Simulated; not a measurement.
# CH₃BCl₂Se: one molecule under many settings

How do the results and run time of CH₃BCl₂Se respond when the settings are drawn wide?

Method: the settings change from run to run; program: unnamed code, Gaussian basis.

**1. The relaxed structure**

The structure was relaxed beforehand with PBE0-D4 in a triple-zeta def2 set.

8 atoms, charge 0, spin multiplicity 1.

Atoms are counted from 1 here; the program's logs count them from 0.

Bond lengths: C1–Se2 1.948 Å, C1–H6 1.087 Å, C1–H7 1.088 Å, C1–H8 1.087 Å, Se2–B3 1.916 Å, B3–Cl4 1.748 Å, B3–Cl5 1.748 Å. Angles: Se2–C1–H6 109.8°, Se2–C1–H7 106.3°, Se2–C1–H8 109.8°, H6–C1–H7 110.1°, H6–C1–H8 110.5°, H7–C1–H8 110.1°, C1–Se2–B3 101.1°, Se2–B3–Cl4 122.9°, Se2–B3–Cl5 117.6°, Cl4–B3–Cl5 119.5°.

**2. RPBE/def2-mTZVP**

This run has D3(BJ) dispersion.

in.yaml

```yaml
crystal:
  periodic: [false, false, false]
  atoms:
    - {symbol: C, position_ang: [-0.127780, 0.633516, 1.206096]}
    - {symbol: Se, position_ang: [-1.239795, 0.111846, -0.305454]}
    - {symbol: B, position_ang: [0.052465, -0.735993, -1.437512]}
    - {symbol: Cl, position_ang: [1.740623, -0.882797, -1.006966]}
    - {symbol: Cl, position_ang: [-0.507197, -1.382924, -2.962423]}
    - {symbol: H, position_ang: [0.313948, -0.249385, 1.661127]}
    - {symbol: H, position_ang: [-0.788071, 1.129729, 1.914957]}
    - {symbol: H, position_ang: [0.647908, 1.319009, 0.874275]}
basis:
  gaussian: {orbitals: def2-mTZVP}
hamiltonian: {xc: {name: RPBE}, dispersion: d3bj}
output: {forces: true}
```

On the command line:

```sh
> dft run in.yaml --threads 4 --pin off --events-out ev --progress --plain --max-ram 10444MiB
```

The log of the run (excerpt; [...] marks lines left out):

```text
Functional definition: RPBE
  name "RPBE"
  cite "Hammer, Hansen & Nørskov, Phys. Rev. B 59, 7413 (1999) doi:10.1103/PhysRevB.59.7413"
  cite "Perdew, Burke & Ernzerhof, Phys. Rev. Lett. 77, 3865 (1996) doi:10.1103/PhysRevLett.77.3865"
[...]
1318 factors; their error is unknown
[...]
mean field -92154.96344921 eV, -3386.6324418809 hartree, gradient 5.2e-5 eV, S^2 0.000000; 0 other end points of the search recorded, 0 dependent functions left out
[...]
reference -92154.96348963 eV, -3386.6324433661 hartree; 41, 41 occupied and 86, 86 virtual orbitals, 1318 factors
Total energy: -92156.42077692 eV, -3386.6859976862 hartree
Atom 0 at    -0.127780     0.633516     1.206096 Å, force     0.120093     0.023213     0.098592 eV/Å
Atom 1 at    -1.239795     0.111846    -0.305454 Å, force    -0.348187    -0.051746    -0.251900 eV/Å
Atom 2 at     0.052465    -0.735993    -1.437512 Å, force    -0.129279     0.124970     0.192964 eV/Å
Atom 3 at     1.740623    -0.882797    -1.006966 Å, force     0.408003    -0.013370     0.147715 eV/Å
Atom 4 at    -0.507197    -1.382924    -2.962423 Å, force    -0.181421    -0.145930    -0.367488 eV/Å
Atom 5 at     0.313948    -0.249385     1.661127 Å, force     0.102683    -0.170551     0.085676 eV/Å
Atom 6 at    -0.788071     1.129729     1.914957 Å, force    -0.137630     0.108403     0.157292 eV/Å
Atom 7 at     0.647908     1.319009     0.874275 Å, force     0.165737     0.125012    -0.062851 eV/Å
Dipole moment:     0.024864     0.195971     0.399908 e Å
```

Wall time 1.2 s (4 threads of Arm Neoverse V2, shared host).

Largest force 0.435 eV/Å, dipole 2.14 D.

**3. MP2/x2c-TZVPPall**

This run has charge -1, multiplicity 2, atoms shaken by 0.08 Å, density fitting with cc-pVTZ-jkfit, relativity set to none, correlated electrons set to outside_noble_gas.

in.yaml

```yaml
crystal:
  periodic: [false, false, false]
  atoms:
    - {symbol: C, position_ang: [-0.081014, 0.751548, 1.175432]}
    - {symbol: Se, position_ang: [-1.357231, 0.087946, -0.428137]}
    - {symbol: B, position_ang: [0.100042, -0.699146, -1.508522]}
    - {symbol: Cl, position_ang: [1.828739, -0.966116, -1.094368]}
    - {symbol: Cl, position_ang: [-0.512224, -1.413653, -2.901278]}
    - {symbol: H, position_ang: [0.383128, -0.245911, 1.601963]}
    - {symbol: H, position_ang: [-0.746819, 1.107126, 2.024882]}
    - {symbol: H, position_ang: [0.653360, 1.430131, 0.760368]}
basis:
  gaussian: {orbitals: x2c-TZVPPall, fitting: {mean_field: cc-pVTZ-jkfit}}
total_charge: -1
magnetization: {spin_polarized: true, initial_magnetization: 1}
hamiltonian: {xc: {name: HF}, pseudopotentials: {relativity: none}}
correlation: {method: mp2, electrons: outside_noble_gas}
```

Launched as before.

The log of the run (excerpt; [...] marks lines left out):

```text
Functional definition: HF
  name "HF"
  cite "Fock, Z. Phys. 61, 126 (1930) doi:10.1007/BF01340294"
  parent pbe
[...]
697 factors; integrals over basis functions are off by at most 1.4e0 eV
[...]
mean field -91678.68123871 eV, -3369.1293934807 hartree, gradient 2.8e-6 eV, S^2 0.769281; 8 other end points of the search recorded, 0 dependent functions left out
26 core orbitals not correlated: weight in the atoms' cores, before any rotation towards them, 1.000 or more for the frozen orbitals, at most 0.000 for the correlated occupied ones
reference -91678.68123871 eV, -3369.1293934807 hartree; 16, 15 occupied and 194, 195 virtual orbitals, 697 factors
second order -22.42521409 eV of doubles, -0.00000000 eV of singles
WARN: the results are in doubt because the basis set is contracted for relativity, which is off
Total energy: -91701.10645280 eV, -3369.9535048981 hartree
In doubt: the basis set is contracted for relativity, which is off
```

Wall time 13 s (4 threads of Arm Neoverse V2, shared host); peak memory 0.7 GiB.

⟨S²⟩ 0.769. The log holds a warning on this run.

**4. wB97X-V/cc-pVTZ-DK**

Set apart from the defaults: atoms shaken by 0.15 Å, finite nuclei.

in.yaml

```yaml
crystal:
  periodic: [false, false, false]
  atoms:
    - {symbol: C, position_ang: [-0.343743, 0.843657, 1.160818]}
    - {symbol: Se, position_ang: [-1.215267, 0.016674, -0.305718]}
    - {symbol: B, position_ang: [0.019225, -0.882899, -1.416148]}
    - {symbol: Cl, position_ang: [1.718997, -1.073638, -0.903713]}
    - {symbol: Cl, position_ang: [-0.499149, -1.369805, -3.215895]}
    - {symbol: H, position_ang: [0.214839, -0.230549, 1.719291]}
    - {symbol: H, position_ang: [-0.680460, 0.990455, 2.082286]}
    - {symbol: H, position_ang: [0.990395, 1.261593, 0.919907]}
basis:
  gaussian: {orbitals: cc-pVTZ-DK, nuclear_model: gaussian}
hamiltonian: {xc: {name: wB97X-V}}
```

Launched as before.

The log of the run (excerpt; [...] marks lines left out):

```text
Functional definition: wB97X-V
  name "wB97X-V"
  cite "Mardirossian & Head-Gordon, Phys. Chem. Chem. Phys. 16, 9904 (2014) doi:10.1039/C3CP54374A"
  cite "Becke, J. Chem. Phys. 107, 8554 (1997) doi:10.1063/1.475007"
  cite "Vydrov & Van Voorhis, J. Chem. Phys. 133, 244103 (2010) doi:10.1063/1.3521275"
[...]
      + integral(e_c_pw_opposite_spin*poly(b97_u_opposite, cos0, cos1)) + vv10(b, c)
1548 factors; their error is unknown
272 factors; integrals over basis functions are off by at most 3.4e-5 eV
[...]
mean field -92997.39050908 eV, -3417.5910653135 hartree, gradient 8.8e-5 eV, S^2 0.000000; 0 other end points of the search recorded, 0 dependent functions left out
reference -92997.39050725 eV, -3417.5910652460 hartree; 41, 41 occupied and 172, 172 virtual orbitals, 1548 factors
Total energy: -92997.39050725 eV, -3417.5910652460 hartree
Relativity: scalar
```

Wall time 6.5 s (4 threads of Arm Neoverse V2, shared host); peak memory 0.71 GiB.

**5. wPBEh/def2-TZVPP**

Options: atoms shaken by 0.15 Å, density fitting with cc-pVTZ-jkfit, high accuracy, the search for lower states set to full.

in.yaml

```yaml
crystal:
  periodic: [false, false, false]
  atoms:
    - {symbol: C, position_ang: [0.084833, 0.545875, 1.202314]}
    - {symbol: Se, position_ang: [-1.087475, 0.078408, -0.263093]}
    - {symbol: B, position_ang: [-0.009073, -0.589743, -1.397516]}
    - {symbol: Cl, position_ang: [1.853833, -0.818794, -1.255353]}
    - {symbol: Cl, position_ang: [-0.581234, -1.117859, -2.860946]}
    - {symbol: H, position_ang: [0.379049, -0.405311, 1.680471]}
    - {symbol: H, position_ang: [-0.839977, 0.995291, 1.932236]}
    - {symbol: H, position_ang: [0.619866, 1.370855, 0.756900]}
basis:
  gaussian: {orbitals: def2-TZVPP, fitting: {mean_field: cc-pVTZ-jkfit}}
hamiltonian: {xc: {name: wPBEh}}
accuracy: high
scf: {lower_state_search: full}
```

The command is unchanged.

The log of the run (excerpt; [...] marks lines left out):

```text
Functional definition: wPBEh
  name "wPBEh"
  cite "Heyd, Scuseria & Ernzerhof, J. Chem. Phys. 118, 8207 (2003) doi:10.1063/1.1564060"
  cite "Krukau, Vydrov, Izmaylov & Scuseria, J. Chem. Phys. 125, 224106 (2006) doi:10.1063/1.2404663"
  cite "Heyd & Scuseria, J. Chem. Phys. 120, 7274 (2004) doi:10.1063/1.1668634"
  cite "Ernzerhof & Perdew, J. Chem. Phys. 109, 3313 (1998) doi:10.1063/1.476928"
  cite "Perdew, Burke & Ernzerhof, Phys. Rev. Lett. 77, 3865 (1996) doi:10.1103/PhysRevLett.77.3865"
  parent pbe
[...]
697 factors; integrals over basis functions are off by at most 1.4e0 eV
697 factors; integrals over basis functions are off by at most 3.0e-10 eV
[...]
mean field -92142.54458118 eV, -3386.1760568984 hartree, gradient 6.1e-8 eV, S^2 0.000000; 0 other end points of the search recorded, 0 dependent functions left out
reference -92142.54458459 eV, -3386.1760570239 hartree; 41, 41 occupied and 195, 195 virtual orbitals, 697 factors
Total energy: -92142.54458459 eV, -3386.1760570239 hartree
```

Wall time 6 s (4 threads of Arm Neoverse V2, shared host); peak memory 0.86 GiB.

**6. LC-wPBE/6-31G***

in.yaml

```yaml
crystal:
  periodic: [false, false, false]
  atoms:
    - {symbol: C, position_ang: [-0.127780, 0.633516, 1.206096]}
    - {symbol: Se, position_ang: [-1.239795, 0.111846, -0.305454]}
    - {symbol: B, position_ang: [0.052465, -0.735993, -1.437512]}
    - {symbol: Cl, position_ang: [1.740623, -0.882797, -1.006966]}
    - {symbol: Cl, position_ang: [-0.507197, -1.382924, -2.962423]}
    - {symbol: H, position_ang: [0.313948, -0.249385, 1.661127]}
    - {symbol: H, position_ang: [-0.788071, 1.129729, 1.914957]}
    - {symbol: H, position_ang: [0.647908, 1.319009, 0.874275]}
basis:
  gaussian: {orbitals: "6-31G*"}
hamiltonian: {xc: {name: LC-wPBE}}
output: {forces: true}
```

Launched as before.

The log of the run (excerpt; [...] marks lines left out):

```text
Functional definition: LC-wPBE
  name "LC-wPBE"
  cite "Vydrov & Scuseria, J. Chem. Phys. 125, 234109 (2006) doi:10.1063/1.2409292"
  cite "Heyd & Scuseria, J. Chem. Phys. 120, 7274 (2004) doi:10.1063/1.1668634"
  cite "Ernzerhof & Perdew, J. Chem. Phys. 109, 3313 (1998) doi:10.1063/1.476928"
  cite "Perdew, Burke & Ernzerhof, Phys. Rev. Lett. 77, 3865 (1996) doi:10.1103/PhysRevLett.77.3865"
  parent pbe
[...]
1262 factors; their error is unknown
338 factors; integrals over basis functions are off by at most 2.8e-5 eV
[...]
mean field -92134.15196151 eV, -3385.8676338143 hartree, gradient 1.5e-5 eV, S^2 0.000000; 0 other end points of the search recorded, 0 dependent functions left out
[...]
reference -92134.15196152 eV, -3385.8676338145 hartree; 41, 41 occupied and 68, 68 virtual orbitals, 1262 factors
Total energy: -92134.15196152 eV, -3385.8676338145 hartree
Atom 0 at    -0.127780     0.633516     1.206096 Å, force    -0.170914    -0.100298    -0.271580 eV/Å
Atom 1 at    -1.239795     0.111846    -0.305454 Å, force     0.161367    -0.010456     0.047816 eV/Å
Atom 2 at     0.052465    -0.735993    -1.437512 Å, force    -0.074904     0.040715     0.048904 eV/Å
Atom 3 at     1.740623    -0.882797    -1.006966 Å, force    -0.048046     0.000661    -0.019600 eV/Å
Atom 4 at    -0.507197    -1.382924    -2.962423 Å, force     0.034257     0.010585     0.035758 eV/Å
Atom 5 at     0.313948    -0.249385     1.661127 Å, force     0.039548    -0.021003     0.067687 eV/Å
Atom 6 at    -0.788071     1.129729     1.914957 Å, force     0.003825     0.029271     0.059764 eV/Å
Atom 7 at     0.647908     1.319009     0.874275 Å, force     0.054868     0.050526     0.031250 eV/Å
Dipole moment:     0.049325     0.201698     0.421769 e Å
```

Run time: 1.4 s. Hardware: 4 threads of Arm Neoverse V2, shared host.

Largest force 0.336 eV/Å, dipole 2.26 D.

[end of part 1 of 2]
